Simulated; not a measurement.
# CH₆BFSi: reading failed and doubtful runs

3 inputs were typed for CH₆BFSi. Each is run as it stands; the log then has to tell whether the result can be used.

Method: the settings change from run to run; program: unnamed code, Gaussian basis.

## 1. The molecule

An earlier PBE0-D4 in a triple-zeta def2 set relaxation fixed the geometry.

10 atoms, charge 0, spin multiplicity 1.

Atoms are counted from 1 here; the program's logs count them from 0.

Bond lengths: B1–C2 1.537 Å, B1–H5 1.197 Å, B1–H6 1.197 Å, C2–Si3 1.871 Å, C2–H7 1.096 Å, C2–H8 1.096 Å, Si3–F4 1.602 Å, Si3–H9 1.482 Å, Si3–H10 1.482 Å. Angles: C2–B1–H5 120.7°, C2–B1–H6 120.7°, H5–B1–H6 118.6°, B1–C2–Si3 111.4°, B1–C2–H7 113.6°, B1–C2–H8 113.6°, Si3–C2–H7 103.5°, Si3–C2–H8 103.5°, H7–C2–H8 110.3°, C2–Si3–F4 107.7°, C2–Si3–H9 111.7°, C2–Si3–H10 111.8°, F4–Si3–H9 107.4°, F4–Si3–H10 107.4°, H9–Si3–H10 110.6°.

## 2. Attempt 1

Input file in.yaml:

```yaml
crystal:
  periodic: [false, false, false]
  atoms:
    - {symbol: B, position_ang: [-1.092074, 0.328056, -0.030585]}
    - {symbol: C, position_ang: [-0.300156, -0.384033, -0.278348]}
    - {symbol: Si, position_ang: [0.930881, -0.007339, 0.204593]}
    - {symbol: F, position_ang: [1.704774, -0.842674, -0.081175]}
    - {symbol: H, position_ang: [-1.248971, 0.906616, -0.491215]}
    - {symbol: H, position_ang: [-1.538067, 0.290923, 0.726856]}
    - {symbol: H, position_ang: [-0.173380, -0.404792, -1.068829]}
    - {symbol: H, position_ang: [-0.426260, -1.100862, 0.057063]}
    - {symbol: H, position_ang: [0.932990, 0.054553, 1.107031]}
    - {symbol: H, position_ang: [1.271341, 0.793738, -0.241951]}
basis:
  gaussian: {orbitals: cc-pVTZ-DK, fitting: {mean_field: def2-universal-jkfit}}
hamiltonian: {xc: {name: r2SCANh}, dispersion: d3bj}
output: {forces: true}
```

The run is started by

```bash
$ dft run in.yaml --threads 2 --pin off --events-out ev --progress --plain --max-ram 4352MiB
```

Standard output, shortened:

```text
Warning: the engine holds no damping parameters fitted to this dispersion correction and functional, so the run takes those fitted to r2scanh beside the three-body term, which d3bj leaves out (hamiltonian.dispersion, under Limitations)
Functional definition: r2SCANh
  name "r2SCANh"
  cite "Bursch, Neugebauer, Ehlert & Grimme, J. Chem. Phys. 156, 134105 (2022) doi:10.1063/5.0086040"
  cite "Furness, Kaplan, Ning, Perdew & Sun, J. Phys. Chem. Lett. 11, 8208 (2020) doi:10.1021/acs.jpclett.0c02405"
  cite "Furness, Kaplan, Ning, Perdew & Sun, J. Phys. Chem. Lett. 11, 9248 (2020) doi:10.1021/acs.jpclett.0c03077"
  parent r2scan
[...]
463 factors; integrals over basis functions are off by at most 8.7e-1 eV
[...]
mean field -12379.01585581 eV, -454.9204419027 hartree, gradient 3.0e-5 eV, S^2 0.000000; 0 other end points of the search recorded, 0 dependent functions left out
[...]
reference -12379.01586629 eV, -454.9204422880 hartree; 20, 20 occupied and 188, 188 virtual orbitals, 463 factors
Total energy: -12379.07064452 eV, -454.9224553507 hartree
Relativity: scalar
Atom 0 at    -1.092074     0.328056    -0.030585 Å, force   -11.673560    -1.647326    15.007538 eV/Å
Atom 1 at    -0.300156    -0.384033    -0.278348 Å, force    -2.422960   -10.339842    -5.988731 eV/Å
Atom 2 at     0.930881    -0.007339     0.204593 Å, force   -21.306155    17.663754    -6.787548 eV/Å
Atom 3 at     1.704774    -0.842674    -0.081175 Å, force    40.056556   -42.319776   -14.066901 eV/Å
Atom 4 at    -1.248971     0.906616    -0.491215 Å, force    -7.719595    27.399227   -21.132227 eV/Å
Atom 5 at    -1.538067     0.290923     0.726856 Å, force    -8.864164    -0.551493    14.642488 eV/Å
Atom 6 at    -0.173380    -0.404792    -1.068829 Å, force     4.445223    -0.946500   -22.718832 eV/Å
Atom 7 at    -0.426260    -1.100862     0.057063 Å, force    -2.694093   -20.676601     9.860703 eV/Å
Atom 8 at     0.932990     0.054553     1.107031 Å, force    -0.254856     4.106172    45.230133 eV/Å
Atom 9 at     1.271341     0.793738    -0.241951 Å, force    10.433605    27.312385   -14.046623 eV/Å
Dipole moment:     0.068928    -0.259885    -0.138976 e Å
```

It took 5 s on 2 threads of Arm Neoverse V2, shared host; peak memory 0.43 GiB.

What is wrong: The run converged, but a converged run isn't a right one. The geometry is squeezed well below its size. The shortest distance is 0.76 Å (B1–H5), against 1.10 Å in the relaxed molecule. Its coordinates are also moved off the relaxed structure. Its energy is no property of the relaxed molecule. Cure: use the relaxed coordinates.

## 3. Attempt 2

Input file in.yaml:

```yaml
crystal:
  periodic: [false, false, false]
  atoms:
    - {symbol: B, position_ang: [-1.485814, 0.520723, -0.041612]}
    - {symbol: C, position_ang: [-0.408376, -0.522494, -0.378704]}
    - {symbol: Si, position_ang: [1.266505, -0.009985, 0.278358]}
    - {symbol: F, position_ang: [2.319420, -1.146496, -0.128849]}
    - {symbol: H, position_ang: [-1.699281, 1.439073, -0.779707]}
    - {symbol: H, position_ang: [-2.092608, 0.461782, 0.988920]}
    - {symbol: H, position_ang: [-0.235892, -0.642527, -1.454189]}
    - {symbol: H, position_ang: [-0.579945, -1.497772, 0.090576]}
    - {symbol: H, position_ang: [1.269375, 0.086593, 1.757192]}
    - {symbol: H, position_ang: [1.729716, 1.259901, -0.329185]}
basis:
  gaussian: {orbitals: def2-TZVPD, fitting: {mean_field: def2-universal-jkfit}}
magnetization: {spin_polarized: true, initial_magnetization: 6}
hamiltonian: {xc: {name: B97}}
```

Launched as before.

Standard output, shortened:

```text
Functional definition: B97
  name "B97"
  cite "Becke, J. Chem. Phys. 107, 8554 (1997) doi:10.1063/1.475007"
[...]
      + integral(e_c_pw_opposite_spin*poly(b97_u_opposite, cos0, cos1, cos2))
463 factors; integrals over basis functions are off by at most 1.6e0 eV
[...]
mean field -12385.98901456 eV, -455.1767007601 hartree, gradient 4.3e-5 eV, S^2 12.009824; 7 other end points of the search recorded, 0 dependent functions left out
reference -12385.98908786 eV, -455.1767034541 hartree; 23, 17 occupied and 188, 194 virtual orbitals, 463 factors
Total energy: -12385.98908786 eV, -455.1767034541 hartree
```

It took 20 s on 2 threads of Arm Neoverse V2, shared host; peak memory 0.47 GiB.

**Diagnosis.** The run converged, but a converged run isn't a right one. The spin is set far too high for this molecule. It asks for 6 unpaired electrons; the ground state has 0. Its energy belongs to an excited spin state, not the ground state. To mend it, set initial_magnetization back to that of the ground state.

## 4. Attempt 3

Input file in.yaml:

```yaml
crystal:
  periodic: [false, false, false]
  atoms:
    - {symbol: B, position_ang: [-0.984669, 0.490068, 0.079183]}
    - {symbol: C, position_ang: [-0.240233, -0.399585, -0.226481]}
    - {symbol: Si, position_ang: [0.825859, 0.002519, 0.126247]}
    - {symbol: F, position_ang: [1.261909, -0.818928, -0.031313]}
    - {symbol: H, position_ang: [-0.871036, 1.194749, -0.484770]}
    - {symbol: H, position_ang: [-1.468946, 0.273764, 0.678435]}
    - {symbol: H, position_ang: [-0.007516, -0.362188, -0.793703]}
    - {symbol: H, position_ang: [-0.451328, -0.898864, 0.037257]}
    - {symbol: H, position_ang: [0.756037, 0.059835, 1.158615]}
    - {symbol: H, position_ang: [0.912970, 0.853067, -0.093559]}
basis:
  gaussian: {orbitals: def2-TZVPD}
total_charge: 1
magnetization: {spin_polarized: true, initial_magnetization: 1}
hamiltonian: {xc: {name: wPBEh}}
output: {forces: true}
```

Same command.

Standard output, shortened:

```text
Functional definition: wPBEh
  name "wPBEh"
  cite "Heyd, Scuseria & Ernzerhof, J. Chem. Phys. 118, 8207 (2003) doi:10.1063/1.1564060"
  cite "Krukau, Vydrov, Izmaylov & Scuseria, J. Chem. Phys. 125, 224106 (2006) doi:10.1063/1.2404663"
  cite "Heyd & Scuseria, J. Chem. Phys. 120, 7274 (2004) doi:10.1063/1.1668634"
  cite "Ernzerhof & Perdew, J. Chem. Phys. 109, 3313 (1998) doi:10.1063/1.476928"
  cite "Perdew, Burke & Ernzerhof, Phys. Rev. Lett. 77, 3865 (1996) doi:10.1103/PhysRevLett.77.3865"
  parent pbe
[...]
1138 factors; their error is unknown
150 factors; integrals over basis functions are off by at most 2.8e-7 eV
[...]
mean field -12293.51429820 eV, -451.7783176156 hartree, gradient 2.8e-5 eV, S^2 0.754826; 0 other end points of the search recorded, 0 dependent functions left out
[...]
Atom 0 at    -0.984669     0.490068     0.079183 Å, force     0.665688    12.063199    -6.862749 eV/Å
Atom 1 at    -0.240233    -0.399585    -0.226481 Å, force   -48.423860    32.391020    11.502404 eV/Å
Atom 2 at     0.825859     0.002519     0.126247 Å, force   -44.103054   149.285129    42.984002 eV/Å
Atom 3 at     1.261909    -0.818928    -0.031313 Å, force   106.928608  -181.324254   -33.945692 eV/Å
Atom 4 at    -0.871036     1.194749    -0.484770 Å, force     0.088588    11.785913    -8.039313 eV/Å
Atom 5 at    -1.468946     0.273764     0.678435 Å, force   -17.513520    -6.364739    20.641859 eV/Å
Atom 6 at    -0.007516    -0.362188    -0.793703 Å, force    26.617878     2.980809   -72.369610 eV/Å
Atom 7 at    -0.451328    -0.898864     0.037257 Å, force   -29.608999   -70.305522    34.539119 eV/Å
Atom 8 at     0.756037     0.059835     1.158615 Å, force    -2.035517     2.085602    25.092026 eV/Å
Atom 9 at     0.912970     0.853067    -0.093559 Å, force     7.384188    47.402843   -13.542046 eV/Å
Dipole moment:    -0.020135    -0.144168    -0.163418 e Å
```

Run time: 11 s. Hardware: 2 threads of Arm Neoverse V2, shared host; peak memory 0.63 GiB.

Diagnosis: The run converged, but a converged run isn't a right one. The geometry is squeezed well below its size. The shortest distance is 0.60 Å (C2–H8), against 1.10 Å in the relaxed molecule. It also asks for charge 1 and multiplicity 2, another species or state than the molecule above. Its coordinates are also moved off the relaxed structure. Its energy is no property of the relaxed molecule. Cure: use the relaxed coordinates, and set charge and spin to those of the species named.

## 5. How the tries ended

```tsv
attempt	level	ended	cause	time
1	r2SCANh/cc-pVTZ-DK	converged	the geometry is squeezed well below its size	5 s
2	B97/def2-TZVPD	converged	the spin is set far too high for this molecule	20 s
3	wPBEh/def2-TZVPD	converged	the geometry is squeezed well below its size	11 s
```

In words: 3 converged. The dangerous case is the input that converges on a wrong geometry, charge, spin, basis or grid: often only a look at the input shows it.
